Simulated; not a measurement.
**C2H10InOP: single points with varied inputs**

Aim: run C2H10InOP under a spread of inputs, and see what each costs and gives.

Computed with an electronic-structure code, Gaussian basis. Level: the settings change from run to run.

## 1. The molecule

The structure was relaxed beforehand with PBE0-D4 in a triple-zeta def2 set. In takes a core potential in def2 sets; no spin-orbit term is included.

SMILES `[CH3][In-]([CH3])([OH])[PH3+]`, 15 atoms, charge 0, spin multiplicity 1.

Atoms are counted from 1 here; the program's logs count them from 0.

Bond lengths: C1–In2 2.146 Å, C1–H6 1.091 Å, C1–H7 1.091 Å, C1–H8 1.091 Å, In2–C3 2.154 Å, In2–O4 2.043 Å, In2–P5 2.855 Å, C3–H9 1.091 Å, C3–H10 1.092 Å, C3–H11 1.091 Å, O4–H12 0.959 Å, P5–H13 1.418 Å, P5–H14 1.410 Å, P5–H15 1.409 Å. Angles: In2–C1–H6 110.6°, In2–C1–H7 111.1°, In2–C1–H8 109.0°, H6–C1–H7 108.3°, H6–C1–H8 108.6°, H7–C1–H8 109.2°, C1–In2–C3 134.5°, C1–In2–O4 109.8°, C1–In2–P5 100.3°, C3–In2–O4 113.7°, C3–In2–P5 104.3°, O4–In2–P5 73.1°, In2–C3–H9 110.8°, In2–C3–H10 110.2°, In2–C3–H11 110.2°, H9–C3–H10 108.2°, H9–C3–H11 108.9°, H10–C3–H11 108.5° and more.

As a file:

```xyz
15
C2H10InOP
C    -2.0625    0.2070    1.1723
In   -0.1788   -0.5106    0.4370
C     1.7448   -0.8914    1.3277
O    -0.4487   -1.4429   -1.3613
P     0.3523    1.4286   -1.5899
H    -2.4450   -0.4511    1.9544
H    -1.9648    1.2113    1.5878
H    -2.7797    0.2262    0.3510
H     2.0734   -0.0370    1.9217
H     1.6906   -1.7622    1.9841
H     2.4865   -1.0877    0.5520
H     0.2677   -2.0377   -1.5909
H     0.6528    2.8037   -1.7661
H     1.3296    0.9259   -2.4730
H    -0.7398    1.3671   -2.4774
```

## 2. PBEsol/def2-mTZVPP

This run has atoms shaken by 0.08 Å, density fitting with def2-universal-jkfit, a grid of angular degree 47, D3(BJ) dispersion, high accuracy.

File in.yaml:

```yaml
crystal:
  periodic: [false, false, false]
  atoms:
    - {symbol: C, position_ang: [-1.956142, 0.256304, 1.287988]}
    - {symbol: In, position_ang: [-0.214520, -0.626202, 0.502357]}
    - {symbol: C, position_ang: [1.710490, -0.791346, 1.219805]}
    - {symbol: O, position_ang: [-0.381405, -1.435690, -1.430948]}
    - {symbol: P, position_ang: [0.242994, 1.426849, -1.711189]}
    - {symbol: H, position_ang: [-2.550598, -0.565597, 1.951404]}
    - {symbol: H, position_ang: [-1.998804, 1.195715, 1.615146]}
    - {symbol: H, position_ang: [-2.729733, 0.263018, 0.279533]}
    - {symbol: H, position_ang: [2.135632, -0.089026, 1.968759]}
    - {symbol: H, position_ang: [1.791859, -1.649309, 1.837324]}
    - {symbol: H, position_ang: [2.687881, -1.042365, 0.429373]}
    - {symbol: H, position_ang: [0.211572, -1.963707, -1.552180]}
    - {symbol: H, position_ang: [0.584965, 2.839999, -1.968897]}
    - {symbol: H, position_ang: [1.345388, 0.947115, -2.488537]}
    - {symbol: H, position_ang: [-0.715606, 1.468922, -2.489152]}
basis:
  gaussian: {orbitals: def2-mTZVPP, fitting: {mean_field: def2-universal-jkfit}, final_grid: {core_spheres: 20, valence_spheres: 16, degree: 47}}
hamiltonian: {xc: {name: PBEsol}, dispersion: d3bj}
accuracy: high
```

Started as:

```console
> dft run in.yaml --threads 4 --pin off --events-out ev --progress --plain --max-ram 11315MiB
```

Standard output:

```text
Functional definition: PBEsol
  name "PBEsol"
  cite "Perdew et al., Phys. Rev. Lett. 100, 136406 (2008) doi:10.1103/PhysRevLett.100.136406"
  cite "Perdew, Burke & Ernzerhof, Phys. Rev. Lett. 77, 3865 (1996) doi:10.1103/PhysRevLett.77.3865"
  parent pbesol
  exchange = pbesol_x
  correlation = pbesol_c
753 factors; integrals over basis functions are off by at most 8.8e-1 eV
mean field evaluation 1: about -18672.3862 eV, gradient 1.1e2 eV
mean field evaluation 2: about -18544.2820 eV, gradient 2.2e2 eV
mean field evaluation 4: about -18695.9091 eV, gradient 1.5e1 eV
mean field evaluation 8: about -18696.5463 eV, gradient 4.0e-1 eV
mean field evaluation 16: about -18696.5464 eV, gradient 1.1e-4 eV
mean field -18696.54642117 eV, -687.0854080036 hartree, gradient 9.4e-8 eV, S^2 0.000000; 0 other end points of the search recorded, 0 dependent functions left out
reference -18696.54642885 eV, -687.0854082858 hartree; 33, 33 occupied and 142, 142 virtual orbitals, 753 factors
Total energy: -18696.69683765 eV, -687.0909357073 hartree
```

Run time: 3.1 s. Hardware: 4 threads of Arm Neoverse V2, shared host.

## 3. B2PLYP/STO-3G

Options: atoms shaken by 0.08 Å, a point charge of 0.50 e beside it, relativity set to scalar.

File in.yaml:

```yaml
crystal:
  periodic: [false, false, false]
  atoms:
    - {symbol: C, position_ang: [-2.054362, 0.270708, 1.039561]}
    - {symbol: In, position_ang: [-0.137325, -0.529869, 0.527908]}
    - {symbol: C, position_ang: [1.734542, -1.033978, 1.408374]}
    - {symbol: O, position_ang: [-0.369284, -1.395247, -1.494724]}
    - {symbol: P, position_ang: [0.397284, 1.358007, -1.607549]}
    - {symbol: H, position_ang: [-2.582300, -0.441985, 1.848392]}
    - {symbol: H, position_ang: [-2.045786, 1.002360, 1.553649]}
    - {symbol: H, position_ang: [-2.828071, 0.144099, 0.402026]}
    - {symbol: H, position_ang: [1.998295, -0.026247, 1.927031]}
    - {symbol: H, position_ang: [1.751314, -1.792871, 2.055168]}
    - {symbol: H, position_ang: [2.483074, -1.046609, 0.519759]}
    - {symbol: H, position_ang: [0.161596, -2.033678, -1.779827]}
    - {symbol: H, position_ang: [0.609078, 2.611888, -1.634923]}
    - {symbol: H, position_ang: [1.374727, 0.875846, -2.479167]}
    - {symbol: H, position_ang: [-0.679885, 1.472983, -2.534158]}
basis:
  gaussian: {orbitals: STO-3G, point_charges: [{charge: 0.50, position_ang: [6.014, 0.382, 0.643]}]}
hamiltonian: {xc: {name: B2PLYP}, pseudopotentials: {relativity: scalar}}
output: {forces: true}
```

Same command.

Standard output (excerpt; [...] marks lines left out):

```text
Functional definition: B2PLYP
  name "B2PLYP"
  cite "Grimme, J. Chem. Phys. 124, 034108 (2006) doi:10.1063/1.2148954"
  cite "Becke, Phys. Rev. A 38, 3098 (1988) doi:10.1103/PhysRevA.38.3098"
  cite "Lee, Yang & Parr, Phys. Rev. B 37, 785 (1988) doi:10.1103/PhysRevB.37.785"
[...]
809 factors; integrals over basis functions are off by at most 6.1e-5 eV
[...]
mean field -170712.64974189 eV, -6273.5741648245 hartree, gradient 2.8e-6 eV, S^2 0.000000; 0 other end points of the search recorded, 0 dependent functions left out
26 core orbitals not correlated: weight in the atoms' cores, before any rotation towards them, 1.000 or more for the frozen orbitals, at most 0.000 for the correlated occupied ones
reference -170712.64989682 eV, -6273.5741705179 hartree; 21, 21 occupied and 14, 14 virtual orbitals, 809 factors
second order -7.47211661 eV of doubles, -0.00000000 eV of singles
[...]
Atom 5 at    -2.582300    -0.441985     1.848392 Å, force     2.192730     0.973300    -1.489239 eV/Å
Atom 6 at    -2.045786     1.002360     1.553649 Å, force     0.011351    12.856723     7.030047 eV/Å
Atom 7 at    -2.828071     0.144099     0.402026 Å, force    -2.601852     0.952893    -3.852632 eV/Å
Atom 8 at     1.998295    -0.026247     1.927031 Å, force    -0.109800    -2.291525    -0.337913 eV/Å
Atom 9 at     1.751314    -1.792871     2.055168 Å, force     0.592721    -4.081524     3.117121 eV/Å
Atom 10 at     2.483074    -1.046609     0.519759 Å, force    -1.146830    -0.915961     2.072647 eV/Å
Atom 11 at     0.161596    -2.033678    -1.779827 Å, force     7.251928    -8.148895    -2.381811 eV/Å
Atom 12 at     0.609078     2.611888    -1.634923 Å, force     1.555430     4.912994    -0.324523 eV/Å
Atom 13 at     1.374727     0.875846    -2.479167 Å, force     0.012269     0.474063    -0.176357 eV/Å
Atom 14 at    -0.679885     1.472983    -2.534158 Å, force     0.680672    -0.523956     0.568235 eV/Å
Dipole moment:     0.297784     0.487619    -0.198190 e Å
```

It took 3.3 s on 4 threads of Arm Neoverse V2, shared host.

Largest force 15.588 eV/Å, dipole 2.90 D.

## 4. revPBE/def2-mTZVPP

Set apart from the defaults: charge -1, multiplicity 2, finite nuclei, relativity set to none, the search for lower states set to light.

File in.yaml:

```yaml
crystal:
  periodic: [false, false, false]
  atoms:
    - {symbol: C, position_ang: [-2.062457, 0.207046, 1.172269]}
    - {symbol: In, position_ang: [-0.178802, -0.510642, 0.436990]}
    - {symbol: C, position_ang: [1.744799, -0.891392, 1.327700]}
    - {symbol: O, position_ang: [-0.448712, -1.442868, -1.361323]}
    - {symbol: P, position_ang: [0.352342, 1.428594, -1.589883]}
    - {symbol: H, position_ang: [-2.445003, -0.451068, 1.954391]}
    - {symbol: H, position_ang: [-1.964790, 1.211252, 1.587763]}
    - {symbol: H, position_ang: [-2.779748, 0.226166, 0.350957]}
    - {symbol: H, position_ang: [2.073376, -0.037025, 1.921689]}
    - {symbol: H, position_ang: [1.690598, -1.762152, 1.984099]}
    - {symbol: H, position_ang: [2.486484, -1.087731, 0.551995]}
    - {symbol: H, position_ang: [0.267745, -2.037747, -1.590886]}
    - {symbol: H, position_ang: [0.652791, 2.803656, -1.766068]}
    - {symbol: H, position_ang: [1.329642, 0.925881, -2.472988]}
    - {symbol: H, position_ang: [-0.739763, 1.367131, -2.477403]}
basis:
  gaussian: {orbitals: def2-mTZVPP, nuclear_model: gaussian}
total_charge: -1
magnetization: {spin_polarized: true, initial_magnetization: 1}
hamiltonian: {xc: {name: revPBE}, pseudopotentials: {relativity: none}}
scf: {lower_state_search: light}
output: {forces: true}
```

The command is unchanged.

Standard output (excerpt; [...] marks lines left out):

```text
Functional definition: revPBE
  name "revPBE"
  cite "Zhang & Yang, Phys. Rev. Lett. 80, 890 (1998) doi:10.1103/PhysRevLett.80.890"
  cite "Perdew, Burke & Ernzerhof, Phys. Rev. Lett. 77, 3865 (1996) doi:10.1103/PhysRevLett.77.3865"
[...]
1710 factors; their error is unknown
[...]
mean field -18745.78026841 eV, -688.8947185178 hartree, gradient 8.8e-6 eV, S^2 0.750694; 10 other end points of the search recorded, 0 dependent functions left out
[...]
reference -18745.78037850 eV, -688.8947225637 hartree; 34, 33 occupied and 141, 142 virtual orbitals, 1710 factors
Total energy: -18745.78037850 eV, -688.8947225637 hartree
Atom 0 at    -2.062457     0.207046     1.172269 Å, force    -0.356790     0.381742     0.350294 eV/Å
Atom 1 at    -0.178802    -0.510642     0.436990 Å, force     0.051805    -0.413458     0.830931 eV/Å
[...]
Atom 5 at    -2.445003    -0.451068     1.954391 Å, force    -0.058627    -0.225852     0.135251 eV/Å
Atom 6 at    -1.964790     1.211252     1.587763 Å, force    -0.061266     0.232050     0.034416 eV/Å
Atom 7 at    -2.779748     0.226166     0.350957 Å, force    -0.220921     0.022174    -0.242859 eV/Å
Atom 8 at     2.073376    -0.037025     1.921689 Å, force     0.196540     0.241331     0.157505 eV/Å
Atom 9 at     1.690598    -1.762152     1.984099 Å, force    -0.085508    -0.182227     0.022045 eV/Å
Atom 10 at     2.486484    -1.087731     0.551995 Å, force     0.219935    -0.071114    -0.243828 eV/Å
Atom 11 at     0.267745    -2.037747    -1.590886 Å, force     0.540630    -0.502317     0.014600 eV/Å
Atom 12 at     0.652791     2.803656    -1.766068 Å, force     0.062910     0.255689    -0.199267 eV/Å
Atom 13 at     1.329642     0.925881    -2.472988 Å, force     0.620525    -0.028521    -0.517728 eV/Å
Atom 14 at    -0.739763     1.367131    -2.477403 Å, force    -0.517757     0.191661    -0.421588 eV/Å
Dipole moment:     0.334111     0.768571    -0.262480 e Å
```

It took 11 s on 4 threads of Arm Neoverse V2, shared host.

Largest force 1.384 eV/Å, ⟨S²⟩ 0.751.

## 5. LC-wPBE/ANO-RCC-VTZP

Set apart from the defaults: charge +1, multiplicity 2, high accuracy.

in.yaml: that of step 4 with these lines changed.

```diff
@@ -19,7 +19,6 @@
 basis:
-  gaussian: {orbitals: def2-mTZVPP, nuclear_model: gaussian}
-total_charge: -1
+  gaussian: {orbitals: ANO-RCC-VTZP}
+total_charge: 1
 magnetization: {spin_polarized: true, initial_magnetization: 1}
-hamiltonian: {xc: {name: revPBE}, pseudopotentials: {relativity: none}}
-scf: {lower_state_search: light}
-output: {forces: true}
+hamiltonian: {xc: {name: LC-wPBE}}
+accuracy: high
```

Same command.

Standard output (excerpt; [...] marks lines left out):

```text
Functional definition: LC-wPBE
  name "LC-wPBE"
  cite "Vydrov & Scuseria, J. Chem. Phys. 125, 234109 (2006) doi:10.1063/1.2409292"
  cite "Heyd & Scuseria, J. Chem. Phys. 120, 7274 (2004) doi:10.1063/1.1668634"
  cite "Ernzerhof & Perdew, J. Chem. Phys. 109, 3313 (1998) doi:10.1063/1.476928"
  cite "Perdew, Burke & Ernzerhof, Phys. Rev. Lett. 77, 3865 (1996) doi:10.1103/PhysRevLett.77.3865"
  parent pbe
[...]
6422 factors; integrals over basis functions are off by at most 5.3e-9 eV
1349 factors; integrals over basis functions are off by at most 1.8e-9 eV
[...]
mean field -173602.17881525 eV, -6379.7623996773 hartree, gradient 2.1e-8 eV, S^2 0.790923; 4 other end points of the search recorded, 0 dependent functions left out
reference -173602.17881526 eV, -6379.7623996776 hartree; 47, 46 occupied and 285, 286 virtual orbitals, 6422 factors
Total energy: -173602.17881526 eV, -6379.7623996776 hartree
Relativity: scalar
```

Run time: 4.5 min. Hardware: 4 threads of Arm Neoverse V2, shared host; peak memory 6.2 GiB.

⟨S²⟩ 0.791.

## 6. BLYP/def2-TZVPD

Options: charge -1, multiplicity 2, restricted open-shell orbitals, a grid of angular degree 23.

in.yaml: that of step 5 with these lines changed.

```diff
@@ -19,6 +19,6 @@
 basis:
-  gaussian: {orbitals: ANO-RCC-VTZP}
-total_charge: 1
-magnetization: {spin_polarized: true, initial_magnetization: 1}
-hamiltonian: {xc: {name: LC-wPBE}}
-accuracy: high
+  gaussian: {orbitals: def2-TZVPD, final_grid: {core_spheres: 8, valence_spheres: 7, degree: 23}}
+total_charge: -1
+magnetization: {spin_polarized: false, initial_magnetization: 1}
+hamiltonian: {xc: {name: BLYP}}
+output: {forces: true}
```

Same command.

Standard output (excerpt; [...] marks lines left out):

```text
Functional definition: BLYP
  name "BLYP"
  cite "Becke, Phys. Rev. A 38, 3098 (1988) doi:10.1103/PhysRevA.38.3098"
  cite "Lee, Yang & Parr, Phys. Rev. B 37, 785 (1988) doi:10.1103/PhysRevB.37.785"
[...]
1748 factors; their error is unknown
[...]
mean field -18745.70753039 eV, -688.8920454450 hartree, gradient 4.2e-5 eV, S^2 0.750000; 8 other end points of the search recorded, 0 dependent functions left out
[...]
reference -18745.70788662 eV, -688.8920585360 hartree; 34, 33 occupied and 269, 270 virtual orbitals, 1748 factors
Total energy: -18745.70788662 eV, -688.8920585360 hartree
Atom 0 at    -2.062457     0.207046     1.172269 Å, force    -0.431707     0.142461     0.100531 eV/Å
Atom 1 at    -0.178802    -0.510642     0.436990 Å, force     0.148478     0.080953     0.545256 eV/Å
Atom 2 at     1.744799    -0.891392     1.327700 Å, force     0.416525    -0.080392     0.173039 eV/Å
[...]
Atom 5 at    -2.445003    -0.451068     1.954391 Å, force    -0.078058    -0.199531     0.213909 eV/Å
Atom 6 at    -1.964790     1.211252     1.587763 Å, force     0.043587     0.264110     0.098160 eV/Å
Atom 7 at    -2.779748     0.226166     0.350957 Å, force    -0.196113     0.024619    -0.208828 eV/Å
Atom 8 at     2.073376    -0.037025     1.921689 Å, force     0.075235     0.255247     0.166252 eV/Å
Atom 9 at     1.690598    -1.762152     1.984099 Å, force    -0.052494    -0.235344     0.163636 eV/Å
Atom 10 at     2.486484    -1.087731     0.551995 Å, force     0.175257    -0.051072    -0.225844 eV/Å
Atom 11 at     0.267745    -2.037747    -1.590886 Å, force     0.638601    -0.475426    -0.201341 eV/Å
Atom 12 at     0.652791     2.803656    -1.766068 Å, force     0.063523     0.359539    -0.073552 eV/Å
Atom 13 at     1.329642     0.925881    -2.472988 Å, force     0.298697    -0.142238    -0.227352 eV/Å
Atom 14 at    -0.739763     1.367131    -2.477403 Å, force    -0.303729     0.027476    -0.231121 eV/Å
Dipole moment:     0.093878     0.381036    -0.197452 e Å
```

It took 18 s on 4 threads of Arm Neoverse V2, shared host; peak memory 0.75 GiB.

Largest force 1.015 eV/Å.

## 7. PBE-QIDH/STO-3G

This run has high accuracy.

in.yaml: that of step 6 with these lines changed.

```diff
@@ -19,6 +19,5 @@
 basis:
-  gaussian: {orbitals: def2-TZVPD, final_grid: {core_spheres: 8, valence_spheres: 7, degree: 23}}
-total_charge: -1
-magnetization: {spin_polarized: false, initial_magnetization: 1}
-hamiltonian: {xc: {name: BLYP}}
+  gaussian: {orbitals: STO-3G}
+hamiltonian: {xc: {name: PBE-QIDH}}
+accuracy: high
 output: {forces: true}
```

Launched as before.

Standard output (excerpt; [...] marks lines left out):

```text
Functional definition: PBE-QIDH
  name "PBE-QIDH"
  cite "Brémond, Sancho-García, Pérez-Jiménez & Adamo, J. Chem. Phys. 141, 031101 (2014) doi:10.1063/1.4890314"
  cite "Perdew, Burke & Ernzerhof, Phys. Rev. Lett. 77, 3865 (1996) doi:10.1103/PhysRevLett.77.3865"
[...]
1288 factors; integrals over basis functions are off by at most 4.4e-9 eV
[...]
mean field -168073.59252661 eV, -6176.5906009801 hartree, gradient 4.7e-8 eV, S^2 0.000000; 0 other end points of the search recorded, 0 dependent functions left out
26 core orbitals not correlated: weight in the atoms' cores, before any rotation towards them, 1.000 or more for the frozen orbitals, at most 0.000 for the correlated occupied ones
reference -168073.59252761 eV, -6176.5906010170 hartree; 21, 21 occupied and 14, 14 virtual orbitals, 1288 factors
second order -6.86237586 eV of doubles, -0.00000000 eV of singles
[...]
Atom 5 at    -2.445003    -0.451068     1.954391 Å, force    -0.151383     0.137928    -0.025527 eV/Å
Atom 6 at    -1.964790     1.211252     1.587763 Å, force    -0.281038    -0.005736     0.022449 eV/Å
Atom 7 at    -2.779748     0.226166     0.350957 Å, force    -0.178152     0.111904     0.172371 eV/Å
Atom 8 at     2.073376    -0.037025     1.921689 Å, force     0.240863    -0.146193     0.039963 eV/Å
Atom 9 at     1.690598    -1.762152     1.984099 Å, force     0.194912     0.051637     0.001062 eV/Å
Atom 10 at     2.486484    -1.087731     0.551995 Å, force     0.145966    -0.022366     0.165804 eV/Å
Atom 11 at     0.267745    -2.037747    -1.590886 Å, force     2.496687    -1.728379    -0.151374 eV/Å
Atom 12 at     0.652791     2.803656    -1.766068 Å, force    -0.173635    -0.746532     0.032450 eV/Å
Atom 13 at     1.329642     0.925881    -2.472988 Å, force    -0.503262     0.314553     0.319738 eV/Å
Atom 14 at    -0.739763     1.367131    -2.477403 Å, force     0.578086     0.115938     0.294381 eV/Å
Dipole moment:     0.341369     0.536632    -0.340700 e Å
```

Wall time 9 s (4 threads of Arm Neoverse V2, shared host).

Largest force 4.112 eV/Å, dipole 3.47 D.

## 8. B2PLYP/def2-TZVPD

This run has charge -1, multiplicity 2, atoms shaken by 0.03 Å, a point charge of 0.50 e beside it, high accuracy, the search for lower states set to full.

File in.yaml:

```yaml
crystal:
  periodic: [false, false, false]
  atoms:
    - {symbol: C, position_ang: [-2.067221, 0.189450, 1.225222]}
    - {symbol: In, position_ang: [-0.148094, -0.529913, 0.461454]}
    - {symbol: C, position_ang: [1.761646, -0.908199, 1.326522]}
    - {symbol: O, position_ang: [-0.457220, -1.406488, -1.380894]}
    - {symbol: P, position_ang: [0.384019, 1.430889, -1.628716]}
    - {symbol: H, position_ang: [-2.411802, -0.427346, 1.970781]}
    - {symbol: H, position_ang: [-2.008378, 1.218698, 1.639983]}
    - {symbol: H, position_ang: [-2.773642, 0.182283, 0.390807]}
    - {symbol: H, position_ang: [2.056888, -0.039645, 1.908779]}
    - {symbol: H, position_ang: [1.669084, -1.771999, 1.974235]}
    - {symbol: H, position_ang: [2.446375, -1.101909, 0.505812]}
    - {symbol: H, position_ang: [0.231076, -2.013639, -1.602546]}
    - {symbol: H, position_ang: [0.640868, 2.776693, -1.800801]}
    - {symbol: H, position_ang: [1.337303, 0.894831, -2.460453]}
    - {symbol: H, position_ang: [-0.736897, 1.359119, -2.439311]}
basis:
  gaussian: {orbitals: def2-TZVPD, point_charges: [{charge: 0.50, position_ang: [6.786, -0.470, 0.614]}]}
total_charge: -1
magnetization: {spin_polarized: true, initial_magnetization: 1}
hamiltonian: {xc: {name: B2PLYP}}
accuracy: high
scf: {lower_state_search: full}
output: {forces: true}
```

The command is unchanged.

Standard output (excerpt; [...] marks lines left out):

```text
Functional definition: B2PLYP
  name "B2PLYP"
  cite "Grimme, J. Chem. Phys. 124, 034108 (2006) doi:10.1063/1.2148954"
  cite "Becke, Phys. Rev. A 38, 3098 (1988) doi:10.1103/PhysRevA.38.3098"
  cite "Lee, Yang & Parr, Phys. Rev. B 37, 785 (1988) doi:10.1103/PhysRevB.37.785"
[...]
5324 factors; integrals over basis functions are off by at most 5.7e-9 eV
[...]
mean field -18727.32180145 eV, -688.2163823688 hartree, gradient 7.2e-8 eV, S^2 0.750275; 10 other end points of the search recorded, 0 dependent functions left out
12 core orbitals not correlated: weight in the atoms' cores, before any rotation towards them, 1.000 or more for the frozen orbitals, at most 0.000 for the correlated occupied ones
reference -18727.32182942 eV, -688.2163833965 hartree; 22, 21 occupied and 269, 270 virtual orbitals, 5324 factors
second order -35.60539916 eV of doubles, -0.00000000 eV of singles
[...]
Atom 5 at    -2.411802    -0.427346     1.970781 Å, force    -0.836201    -1.611012     1.805777 eV/Å
Atom 6 at    -2.008378     1.218698     1.639983 Å, force     0.089597    -0.520685    -0.317207 eV/Å
Atom 7 at    -2.773642     0.182283     0.390807 Å, force    -0.007394     0.024243     0.064917 eV/Å
Atom 8 at     2.056888    -0.039645     1.908779 Å, force     0.210168     0.114990     0.047065 eV/Å
Atom 9 at     1.669084    -1.771999     1.974235 Å, force     0.146338    -0.264333     0.162108 eV/Å
Atom 10 at     2.446375    -1.101909     0.505812 Å, force     0.266524    -0.023795     0.009266 eV/Å
Atom 11 at     0.231076    -2.013639    -1.602546 Å, force     0.849812    -0.719191    -0.268814 eV/Å
Atom 12 at     0.640868     2.776693    -1.800801 Å, force     0.278918     0.738793    -0.182469 eV/Å
Atom 13 at     1.337303     0.894831    -2.460453 Å, force     0.490528    -0.212156    -0.559668 eV/Å
Atom 14 at    -0.736897     1.359119    -2.439311 Å, force    -0.403757    -0.073750    -0.457036 eV/Å
Dipole moment:    -1.303900     0.634301    -0.241172 e Å
```

Wall time 6.4 min (4 threads of Arm Neoverse V2, shared host); peak memory 4.2 GiB.

Largest force 2.777 eV/Å, ⟨S²⟩ 0.750.

(Part 1 of 2 ends here.)
